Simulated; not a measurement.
# TiPd3: single points about a listed cell

How do energy, forces, pressure and gap of TiPd3 change under further strains and shifts, swapped elements, distortions that keep the symmetry? Each case is one self-consistent run.

Program: an electronic-structure code. Level of theory: DFT PBE, scalar-relativistic, plane waves, PAW. These are calculated values, not measurements.

1 further run of the same task is left out (set aside as unsound or not needed).

**1. The system as given**

Symmetry: Pm-3m, No. 221, cubic system. Conventional cell: a = 3.820 Å, b = 3.820 Å, c = 3.820 Å, α = 90.00°, β = 90.00°, γ = 90.00°. Ti (site symmetry m-3m) is surrounded by 12 Pd at 2.70 Å. Pd (site symmetry 4/mmm) is surrounded by 4 Ti at 2.70 Å and 8 Pd at 2.70 Å.

Structure file:

```
CELL_PARAMETERS angstrom
3.82000 0.00000 0.00000
0.00000 3.82000 0.00000
0.00000 0.00000 3.82000
ATOMIC_POSITIONS crystal
Ti 0.00000 0.00000 0.00000
Pd 0.00000 0.50000 0.50000
Pd 0.50000 0.00000 0.50000
Pd 0.50000 0.50000 0.00000
```

The structure comes from the Crystallography Open Database.

**2. A distortion that keeps the symmetry**

The change: strain xx, yy, zz, yz, xz, xy = -3.0, -3.0, -3.0, +0.0, +0.0, +0.0 %.

input.yaml

```yaml
crystal:
  lattice:
    - [3.705591, 0.0, 0.0]
    - [0.0, 3.705591, 0.0]
    - [0.0, 0.0, 3.705591]
  atoms:
    - { symbol: Ti, position: [0.0, 0.0, 0.0] }
    - { symbol: Pd, position: [0.0, 0.5, 0.5] }
    - { symbol: Pd, position: [0.5, 0.0, 0.5] }
    - { symbol: Pd, position: [0.5, 0.5, 0.0] }
basis:
  ecutwfc: 420
kpoints:
  mp_grid: { grid: [12, 12, 12] }
hamiltonian:
  xc: pbe
scf:
  occupations: { method: gaussian, width: 0.1 }
output:
  forces: true
  stress: true
  eigenvalues: true
```

Command:

```console
dft run input.yaml --threads 1 --pin off --max-ram 1331MiB --backend cpu --events-out ev --progress --plain --runs-dir out
```

The program printed, cut to the lines that bear on the results:

```text
Warning: RAYON_NUM_THREADS=1 ignored (pool sized by the plan → 1); use --threads N
[...]
Pseudopotentials: kind: paw
Pseudopotential: Ti, paw, valence charge 12, recommended cutoff 420 eV (normal), Ti.paw
Pseudopotential: Pd, paw, valence charge 18, recommended cutoff 420 eV (normal), Pd.paw
Functional definition: PBE
[...]
Crystal: 4 atoms, lattice volume = 50.883 Å³
Basis set: ecut = 420 eV, 1021 PW (Γ), exchange–correlation on 50×50×50 points (8 copies of the dense FFT grid, shifted against one another)
Bands: 40, of which v1, the nominal top of the filled ones, is band 33 counted from 1 (32 counted from 0)
Symmetry: 48 space group operations
Space group: Pm-3m (ITA 221), of the structure as read, at distance tolerance 3.7e-5 Å
[...]
SCF converged after 6 iterations
Free energy (F): -23419.594994 eV
[...]
E sigma→0 (E₀):  -23419.592794 eV
Entropy (-TS):   -0.004400 eV (-1.100 meV/atom)
Fermi energy:    23.842211 eV
[...]
--- Forces (eV/Å), atoms counted from 1 ---
  atom   1  Ti    -0.00000000     0.00000000     0.00000000
  atom   2  Pd     0.00000000    -0.00000000    -0.00000000
  atom   3  Pd     0.00000000    -0.00000000     0.00000000
  atom   4  Pd     0.00000000    -0.00000000     0.00000000
[...]
--- Stress (GPa, compression-positive) ---
       47.660177       0.000000       0.000000
        0.000000      47.660177       0.000000
        0.000000       0.000000      47.660177
  P = ⅓ Tr σ = 47.6602 GPa (476.602 kbar)
--- Band table (eV; the first three rows and the last of 84) ---
[...]
```

Wall time 4.2 s (1 thread of an x86-64 CPU, shared host); peak memory 0.47 GiB.

**3. A distortion of lower symmetry**

The change: strain xx, yy, zz, yz, xz, xy = +2.6, +2.6, +2.6, -2.0, -2.0, +2.0 %; atoms moved by 0.25 Å root mean square, at most 0.29 Å.

input.yaml

```yaml
crystal:
  lattice:
    - [3.9211918, 0.0764, -0.0764]
    - [0.0764, 3.9211918, -0.0764]
    - [-0.0764, -0.0764, 3.9211918]
  atoms:
    - { symbol: Ti, position: [0.0025219341, 0.0025219341, -0.0025219341] }
    - { symbol: Pd, position: [-0.0611782855, 0.5403124535, 0.4816561021] }
    - { symbol: Pd, position: [0.5183438979, -0.0611782855, 0.4596875465] }
    - { symbol: Pd, position: [0.5403124535, 0.5183438979, 0.0611782855] }
basis:
  ecutwfc: 420
kpoints:
  mp_grid: { grid: [9, 9, 9] }
hamiltonian:
  xc: pbe
scf:
  occupations: { method: gaussian, width: 0.1 }
output:
  forces: true
  stress: true
  eigenvalues: true
  populations: true
```

Command:

```console
dft run input.yaml --threads 1 --pin off --max-ram 1331MiB --backend cpu --events-out ev --progress --plain --runs-dir out
```

The program printed, cut to the lines that bear on the results:

```text
Warning: RAYON_NUM_THREADS=1 ignored (pool sized by the plan → 1); use --threads N
[...]
Pseudopotentials: kind: paw
Pseudopotential: Ti, paw, valence charge 12, recommended cutoff 420 eV (normal), Ti.paw
Pseudopotential: Pd, paw, valence charge 18, recommended cutoff 420 eV (normal), Pd.paw
Functional definition: PBE
[...]
Crystal: 4 atoms, lattice volume = 60.223 Å³
[...]
  atom   4  Pd    -4.57343366    -4.65563825    -8.86090833
[...]
--- Stress (GPa, compression-positive) ---
       32.118130     -17.788588      17.788589
      -17.788589      32.118130      17.788588
       17.788588      17.788589      32.118130
  P = ⅓ Tr σ = 32.1181 GPa (321.181 kbar)
--- Band table (eV; the first three rows and the last of 125) ---
[...]
--- Löwdin populations: 4 sites ---
  site symbol       q [e]
     0     Ti     12.5145
     1     Pd     17.3185
     2     Pd     17.3185
     3     Pd     17.3185
  spilling = 0.023183 (of n_electrons = 66.000000)
```

It took 20 s on 1 thread of an x86-64 CPU, shared host; peak memory 0.52 GiB.

By site:

| atom | Löwdin electrons |
| --- | --- |
| Ti1 | 12.51 |
| Pd2 | 17.32 |
| Pd3 | 17.32 |
| Pd4 | 17.32 |

The Löwdin counts miss 1.53 of the 66 electrons, which the atomic orbitals do not span, so they are no charges.

**4. A distortion of lower symmetry**

The change: strain xx, yy, zz, yz, xz, xy = -2.3, -2.3, -2.3, -1.0, -1.0, -1.0 %; atoms moved by 0.03 Å root mean square, at most 0.05 Å.

input.yaml

```yaml
crystal:
  lattice:
    - [3.733095, -0.0382, -0.0382]
    - [-0.0382, 3.733095, -0.0382]
    - [-0.0382, -0.0382, 3.733095]
  atoms:
    - { symbol: Ti, position: [-0.0070070712, -0.0070070712, -0.0070070712] }
    - { symbol: Pd, position: [0.0032513312, 0.5046627932, 0.4990929469] }
    - { symbol: Pd, position: [0.4990929469, 0.0032513312, 0.5046627932] }
    - { symbol: Pd, position: [0.5046627932, 0.4990929469, 0.0032513312] }
basis:
  ecutwfc: 420
kpoints:
  mp_grid: { grid: [12, 12, 12] }
hamiltonian:
  xc: pbe
scf:
  occupations: { method: gaussian, width: 0.1 }
output:
  forces: true
  stress: true
  eigenvalues: true
```

Command:

```console
dft run input.yaml --threads 1 --pin off --max-ram 1331MiB --backend cpu --events-out ev --progress --plain --runs-dir out
```

The program printed, cut to the lines that bear on the results:

```text
Warning: RAYON_NUM_THREADS=1 ignored (pool sized by the plan → 1); use --threads N
[...]
Pseudopotentials: kind: paw
Pseudopotential: Ti, paw, valence charge 12, recommended cutoff 420 eV (normal), Ti.paw
Pseudopotential: Pd, paw, valence charge 18, recommended cutoff 420 eV (normal), Pd.paw
Functional definition: PBE
[...]
Crystal: 4 atoms, lattice volume = 52.008 Å³
[...]
--- Forces (eV/Å), atoms counted from 1 ---
  atom   1  Ti     0.29237882     0.29237882     0.29237882
  atom   2  Pd    -0.09662916    -0.25221122     0.05646078
  atom   3  Pd     0.05646078    -0.09662916    -0.25221122
  atom   4  Pd    -0.25221122     0.05646078    -0.09662916
[...]
--- Stress (GPa, compression-positive) ---
       39.965771       4.032472       4.032472
        4.032472      39.965771       4.032472
        4.032472       4.032472      39.965771
  P = ⅓ Tr σ = 39.9658 GPa (399.658 kbar)
--- Band table (eV; the first three rows and the last of 294) ---
[...]
```

Run time: 27 s. Hardware: 1 thread of an x86-64 CPU, shared host; peak memory 0.71 GiB.

**5. Substitution of an element, cell strained: Ti → Mn, first probe**

What differs from the listed cell: Mn takes all sites of Ti, and lengths are scaled by 0.978 as a first guess of the size; strain xx, yy, zz, yz, xz, xy = +0.7, +0.7, +0.7, +0.0, +0.0, +0.0 %.

input.yaml

```yaml
crystal:
  lattice:
    - [3.763298886, 0.0, 0.0]
    - [0.0, 3.763298886, 0.0]
    - [0.0, 0.0, 3.763298886]
  atoms:
    - { symbol: Mn, position: [0.0, 0.0, 0.0], spin: 4.0 }
    - { symbol: Pd, position: [0.0, 0.5, 0.5] }
    - { symbol: Pd, position: [0.5, 0.0, 0.5] }
    - { symbol: Pd, position: [0.5, 0.5, 0.0] }
basis:
  ecutwfc: 420
kpoints:
  mp_grid: { grid: [6, 6, 6] }
hamiltonian:
  xc: pbe
scf:
  occupations: { method: gaussian, width: 0.1 }
  lower_state_search: "off"
output:
  forces: true
  stress: true
  eigenvalues: true
  populations: true
magnetization:
  spin_polarized: true
```

Command:

```console
dft run input.yaml --threads 1 --pin off --max-ram 1331MiB --backend cpu --events-out ev --progress --plain --runs-dir out
```

The program printed:

```text
Warning: RAYON_NUM_THREADS=1 ignored (pool sized by the plan → 1); use --threads N
Engine: dft, x86_64-unknown-linux-gnu
Pseudopotentials: kind: paw
Pseudopotential: Mn, paw, valence charge 15, recommended cutoff 420 eV (normal), Mn.paw
Pseudopotential: Pd, paw, valence charge 18, recommended cutoff 420 eV (normal), Pd.paw
Functional definition: PBE
  parameter kappa = 0.804
  parameter beta = 0.06672455060314922
  exchange = pbe_x(kappa = kappa, mu = beta*pi^2/3)
  correlation = pbe_c(beta = beta)
Crystal: 4 atoms, lattice volume = 53.297 Å³
Basis set: ecut = 420 eV, 1021 PW (Γ), exchange–correlation on 54×54×54 points (8 copies of the dense FFT grid, shifted against one another)
Bands: 44, of which v1, the nominal top of the filled ones, is band 35 counted from 1 (34 counted from 0)
Symmetry: 48 space group operations
Space group: Pm-3m (ITA 221), of the structure as read, at distance tolerance 3.8e-5 Å
Magnetic group: BNS 221.92 (UNI 1594), of the structure as read, at distance tolerance 3.8e-5 Å
k-points: 20 of 216
Non-local potential: Mn, projectors of the file, l = 0: 3, l = 1: 2, l = 2: 3, l = 3: 1
Non-local potential: Pd, projectors of the file, l = 0: 2, l = 1: 2, l = 2: 2, l = 3: 1
PAW form: soft (Blöchl's): semilocal exchange-correlation on the pseudo side does not see the compensation charge
PAW one-centre angular grid: Mn, 590 points (default); XC on 64 Gauss nodes
PAW one-centre angular grid: Pd, 590 points (default); XC on 64 Gauss nodes
Initial density: superposition of atomic densities (chi_scale 0.1, normalization cell, long waves kept (reshape's long-wave potential 0.00 eV rms))
Starting moments: Σ|m| = 4 μB on 1 of 4 sites
Initial wavefunctions: pseudopotential atomic-orbital guess
Functional: x = pbe(κ = 0.804, μ = 0.2195149727645171), c = pbe(β = 0.06672455060314922)
SCF iter   1: F=—  HF=-24843.997340 eV  |F-HF|=—  |Δ(HF+E_count)|=         —  Δρ=4.55e-1 (↑1.93e-1 ↓4.55e-1)  dr2=2.80e2  dr2_m=1.38e1  M=0.449 μB ∫|m|=0.484 μB  β_m=0.30  ethr=3.10e-3  ⟨swp⟩=6.1  Hψ=6166  notcnv=0  defer=9
preconditioner: auto → Kerker (q_TF=auto, 2.848 Å⁻¹)  [metal: Δε(μ)=0.018 eV  Ē_g=9.110 eV  σ=0.100 eV  W_gap=0.10  n_scr=18 (ndim 8)  ℏωp=30.9 eV  f_vac=0.000  D(μ)=5.90/eV (n_scr^D=80)]
spin=Collinear: Kerker preconditioning applied to the charge; magnetization (m = ρ↑ − ρ↓) channel mixes plain (no charge-response kernel on spin).
SCF iter   2: F=—  HF=-24823.183965 eV  |F-HF|=—  |Δ(HF+E_count)|=    2.08e1  Δρ=2.10e-1 (↑2.10e-1 ↓8.82e-2)  dr2=3.52e1  dr2_m=1.95e0  M=3.055 μB ∫|m|=3.168 μB  β_m=0.30  ethr=3.10e-3  ⟨swp⟩=4.0  Hψ=4327  notcnv=0  defer=139
SCF iter   3: F=—  HF=-24818.609743 eV  |F-HF|=—  |Δ(HF+E_count)|=    4.57e0  Δρ=4.63e-2 (↑4.17e-2 ↓4.63e-2)  dr2=3.37e0  dr2_m=3.48e-2  M=3.835 μB ∫|m|=3.996 μB  β_m=0.30  ethr=3.10e-3  ⟨swp⟩=3.9  Hψ=3934  notcnv=1  defer=121
SCF iter   4: F=—  HF=-24817.939833 eV  |F-HF|=—  |Δ(HF+E_count)|=   6.70e-1  Δρ=3.91e-2 (↑3.91e-2 ↓1.55e-2)  dr2=1.41e0  dr2_m=1.37e-1  M=3.964 μB ∫|m|=4.168 μB  β_m=0.30  ethr=3.10e-3  ⟨swp⟩=2.9  Hψ=3308  notcnv=0  defer=132
SCF iter   5: F=—  HF=-24817.957557 eV  |F-HF|=—  |Δ(HF+E_count)|=   1.77e-2  Δρ=4.39e-2 (↑4.39e-2 ↓3.09e-2)  dr2=2.60e0  dr2_m=3.16e-2  M=3.566 μB ∫|m|=3.823 μB  β_m=0.30  ethr=2.05e-3  ⟨swp⟩=2.8  Hψ=3051  notcnv=0  defer=130
SCF iter   6: F=—  HF=-24817.837399 eV  |F-HF|=—  |Δ(HF+E_count)|=   1.20e-1  Δρ=3.07e-2 (↑3.07e-2 ↓1.25e-2)  dr2=7.99e-1  dr2_m=1.00e-1  M=3.997 μB ∫|m|=4.233 μB  β_m=0.30  ethr=2.05e-3  ⟨swp⟩=2.4  Hψ=3011  notcnv=0  defer=132
SCF iter   7: F=—  HF=-24817.767226 eV  |F-HF|=—  |Δ(HF+E_count)|=   7.02e-2  Δρ=9.70e-3 (↑9.70e-3 ↓7.75e-3)  dr2=7.40e-3  dr2_m=3.53e-2  M=3.963 μB ∫|m|=4.207 μB  β_m=0.30  ethr=1.16e-3  ⟨swp⟩=2.2  Hψ=2076  notcnv=0  defer=130
Mixer restart at iter 7: flushing history
spin-set hold released at iteration 7 (the charge has settled, or the pull on large starting moments outlasts its swing): the magnetisation degrees of freedom join the quasi-Newton model from the next iteration; the mixer history was flushed
SCF iter   8: F=—  HF=-24817.771750 eV  |F-HF|=—  |Δ(HF+E_count)|=   4.52e-3  Δρ=6.53e-3 (↑6.48e-3 ↓6.53e-3)  dr2=2.60e-3  dr2_m=1.98e-2  M=3.986 μB ∫|m|=4.237 μB  β_m=0.64  ethr=1.07e-5  ⟨swp⟩=2.0  Hψ=2244  notcnv=0  defer=130
SCF iter   9: F=—  HF=-24817.785885 eV  |F-HF|=—  |Δ(HF+E_count)|=   1.41e-2  Δρ=9.16e-3 (↑9.16e-3 ↓5.73e-3)  dr2=1.01e-1  dr2_m=8.25e-3  M=4.098 μB ∫|m|=4.378 μB  β_m=0.35  ethr=3.77e-6  ⟨swp⟩=2.1  Hψ=3131  notcnv=0  defer=130  recentre
SCF iter  10: F=—  HF=-24817.778453 eV  |F-HF|=—  |Δ(HF+E_count)|=   7.43e-3  Δρ=2.59e-3 (↑2.59e-3 ↓2.31e-3)  dr2=4.40e-4  dr2_m=2.86e-3  M=4.083 μB ∫|m|=4.357 μB  β_m=0.74  ethr=3.77e-6  ⟨swp⟩=2.0  Hψ=3186  notcnv=0  defer=130
SCF iter  11: F=—  HF=-24817.780256 eV  |F-HF|=—  |Δ(HF+E_count)|=   1.80e-3  Δρ=1.52e-3 (↑1.52e-3 ↓3.99e-4)  dr2=1.81e-3  dr2_m=2.34e-4  M=4.185 μB ∫|m|=4.468 μB  β_m=0.87  ethr=6.38e-7  ⟨swp⟩=2.1  Hψ=2888  notcnv=0  defer=130
SCF iter  12: F=—  HF=-24817.780270 eV  |F-HF|=—  |Δ(HF+E_count)|=   1.45e-5  Δρ=5.88e-4 (↑5.88e-4 ↓1.69e-4)  dr2=1.87e-4  dr2_m=5.16e-5  M=4.207 μB ∫|m|=4.491 μB  β_m=0.94  ethr=6.38e-7  ⟨swp⟩=1.3  Hψ=1803  notcnv=0  defer=130
SCF iter  13: F=—  HF=-24817.780304 eV  |F-HF|=—  |Δ(HF+E_count)|=   3.41e-5  Δρ=2.91e-4 (↑2.91e-4 ↓2.52e-4)  dr2=1.55e-4  dr2_m=4.22e-6  M=4.225 μB ∫|m|=4.510 μB  β_m=0.97  ethr=2.70e-7  ⟨swp⟩=2.1  Hψ=2389  notcnv=0  defer=130
SCF iter  14: F=—  HF=-24817.780298 eV  |F-HF|=—  |Δ(HF+E_count)|=   6.25e-6  Δρ=1.53e-4 (↑1.12e-4 ↓1.53e-4)  dr2=4.61e-5  dr2_m=4.68e-7  M=4.225 μB ∫|m|=4.511 μB  β_m=0.94  ethr=2.25e-7  ⟨swp⟩=1.0  Hψ=1653  notcnv=0  defer=130
SCF iter  15: F=—  HF=-24817.780293 eV  |F-HF|=—  |Δ(HF+E_count)|=   4.77e-6  Δρ=2.03e-5 (↑1.94e-5 ↓2.03e-5)  dr2=1.02e-6  dr2_m=1.27e-8  M=4.225 μB ∫|m|=4.511 μB  β_m=0.81  ethr=6.69e-8  ⟨swp⟩=1.1  Hψ=1670  notcnv=0  defer=130
iter 16 met the thresholds in force, and the SCF goes on: an eigenvalue changes by 0.87 meV, over its tolerance of 0.50 meV (output.eigenvalues, Limitations)
SCF iter  16: F=-24817.780293 eV  HF=-24817.780293 eV  |F-HF|=2.98e-8  |Δ(HF+E_count)|=   4.27e-8  Δρ=4.71e-6 (↑2.39e-6 ↓4.71e-6)  dr2=3.60e-8  dr2_m=1.23e-9  M=4.225 μB ∫|m|=4.510 μB  β_m=0.91  ethr=1.45e-10  ⟨swp⟩=8.9  Hψ=7258  notcnv=0
SCF iter  17: F=-24817.780293 eV  HF=-24817.780293 eV  |F-HF|=8.59e-10  |Δ(HF+E_count)|=   2.25e-9  Δρ=1.05e-6 (↑1.05e-6 ↓5.00e-7)  dr2=1.04e-9  dr2_m=1.23e-10  M=4.225 μB ∫|m|=4.510 μB  ethr=5.21e-11  ⟨swp⟩=1.4  Hψ=4013  notcnv=0
SCF 1 converged in 17 iterations: F = -24817.780293 eV  dr2 = 1.04e-9
SCF converged after 17 iterations
an eigenvalue changed by more than its tolerance at an iteration that met the thresholds in force, so the SCF went on 1 time: the last check found none over its tolerance
Magnetization: 4.2250 μB (36.6125 up, 32.3875 down)
Absolute magnetization: 4.5117 μB (∫|ρ↑−ρ↓|, with the PAW one-centre terms)
Spin contamination: 0.2174 ħ² per cell (⟨S²⟩ above its minimum at these occupations)
Per-site moments (μB) at R_I (Å): [(3.6258506293128225, 1.0976848417929816), (0.19754605058944621, 1.0976848417929816), (0.197546050589446, 1.0976848417929816), (0.19754605058944552, 1.0976848417929816)]
Free energy (F): -24817.780293 eV
Harris-Foulkes:  -24817.780293 eV  (|F-HF|=8.59e-10)
Internal energy: -24817.758102 eV  (E = F + TS)
E sigma→0 (E₀):  -24817.769198 eV
Entropy (-TS):   -0.022191 eV (-5.548 meV/atom)
Fermi energy:    21.056063 eV
--- Per-component energies (eV) ---
  E_band       = -507.578485
  E_kinetic    = 1853.281251
  E_local      = -6660.998152  (includes V_loc(G=0)·N_el)
  E_nonlocal   = 896.519090
  E_hartree    = 2740.697751
  E_xc         = -623.928489
  E_vxc        = -786.167083  (∫ρ·V_xc dr)
  E_paw        = -12553.802106  (= ΣΔE_a)
  E_vpaw       = -1291.608594  (= ΣTr[D̂ρ^β])
  E_aug_tail   = 0.000558  (compensation charges beyond the density's cutoff)
  E_ewald      = -10469.528006
  E_smearing   = -0.022191  (= −TS)
  E_closure    = -0.000000  (closes the sum)
  Σ components = -24817.780293   (vs F -24817.780293, Δ=0.00e0)
--- Forces (eV/Å), atoms counted from 1 ---
  atom   1  Mn    -0.00000000     0.00000000     0.00000000
  atom   2  Pd     0.00000000    -0.00000000     0.00000000
  atom   3  Pd     0.00000000    -0.00000000    -0.00000000
  atom   4  Pd     0.00000000    -0.00000000     0.00000000
  max |Σ_I F_I| component: 5.36e-29 eV/Å
--- Stress (GPa, compression-positive) ---
       25.181615       0.000000      -0.000000
        0.000000      25.181615       0.000000
        0.000000       0.000000      25.181615
  P = ⅓ Tr σ = 25.1816 GPa (251.816 kbar)
--- Band table (eV; the first three rows and the last of 40) ---
  k-point 0 ↑: bands = ["-63.4788", "-63.3926", "-63.3926", "-59.6551", "-29.3906", "-29.3906", "-29.3906", "-29.1388", "-29.1388", "-29.1388", "-28.9875", "-28.9875", "-28.9875", "-28.3752", "-28.3752", "-28.3752", "13.0356", "14.7468", "15.1952", "15.1952", "15.3991", "15.3991", "15.3991", "17.9723", "17.9723", "17.9723", "19.6399", "19.6399", "20.8037", "20.8037", "20.9102", "21.1028", "21.1028", "21.1028", "21.3371", "21.3371", "21.3371", "24.0317", "24.0317", "24.0317", "31.9297", "31.9297", "32.3373", "34.0183"]
  k-point 1 ↑: bands = ["-63.4737", "-63.3977", "-63.3926", "-59.6551", "-29.3734", "-29.3734", "-29.3628", "-29.1439", "-29.1439", "-29.1401", "-29.0114", "-28.9968", "-28.9968", "-28.3836", "-28.3787", "-28.3787", "13.3908", "14.9697", "15.3380", "15.4439", "15.5323", "15.6050", "15.6050", "17.7795", "18.1167", "18.1167", "19.4410", "19.7142", "20.1845", "20.1845", "20.5399", "20.5869", "20.7550", "20.9004", "20.9004", "21.1028", "21.3378", "22.6577", "25.3109", "25.3109", "31.9197", "31.9717", "33.5306", "33.7421"]
  k-point 2 ↑: bands = ["-63.4604", "-63.4108", "-63.3925", "-59.6553", "-29.3306", "-29.3306", "-29.2877", "-29.1643", "-29.1643", "-29.1427", "-29.0793", "-29.0134", "-29.0134", "-28.4000", "-28.3860", "-28.3860", "14.3500", "15.4871", "15.6484", "15.8946", "16.0599", "16.2084", "16.2084", "17.3005", "18.3939", "18.3939", "18.8121", "18.8121", "18.9722", "19.8913", "19.9208", "19.9448", "20.1544", "20.1544", "20.3450", "20.5181", "21.1030", "21.3391", "27.5300", "27.5300", "31.5766", "31.9487", "32.1179", "32.1179"]
  k-point 19 ↓: bands = ["-63.2308", "-63.2308", "-63.2308", "-55.6762", "-29.3053", "-29.1605", "-29.1605", "-29.1605", "-28.8090", "-28.8090", "-28.8090", "-28.7939", "-28.7939", "-24.4991", "-24.4991", "-24.4991", "15.0799", "15.5811", "15.5811", "15.5811", "17.7286", "17.7286", "17.7286", "18.5922", "18.5922", "18.5922", "19.1442", "19.1442", "21.1607", "21.1607", "21.1607", "21.6096", "21.6096", "21.6096", "21.8945", "23.1593", "23.1593", "23.1593", "23.5851", "23.5851", "29.1910", "29.1910", "29.1910", "29.6207"]
--- Löwdin populations: 4 sites ---
  site symbol       q [e]    m [muB]
     0     Mn     15.2637     3.7571
     1     Pd     17.3716     0.2195
     2     Pd     17.3716     0.2195
     3     Pd     17.3716     0.2195
  spilling = 0.023499 (of n_electrons = 69.000000)
```

Run time: 6.2 s. Hardware: 1 thread of an x86-64 CPU, shared host; peak memory 0.41 GiB.

Per atom:

| atom | moment in the atom's sphere (μB) | Löwdin electrons |
| --- | --- | --- |
| Mn1 | 3.63 | 15.26 |
| Pd2 | 0.20 | 17.37 |
| Pd3 | 0.20 | 17.37 |
| Pd4 | 0.20 | 17.37 |

The Löwdin counts miss 1.62 of the 69 electrons, which the atomic orbitals do not span, so they are no charges.

(Part 1 of 2 ends here.)
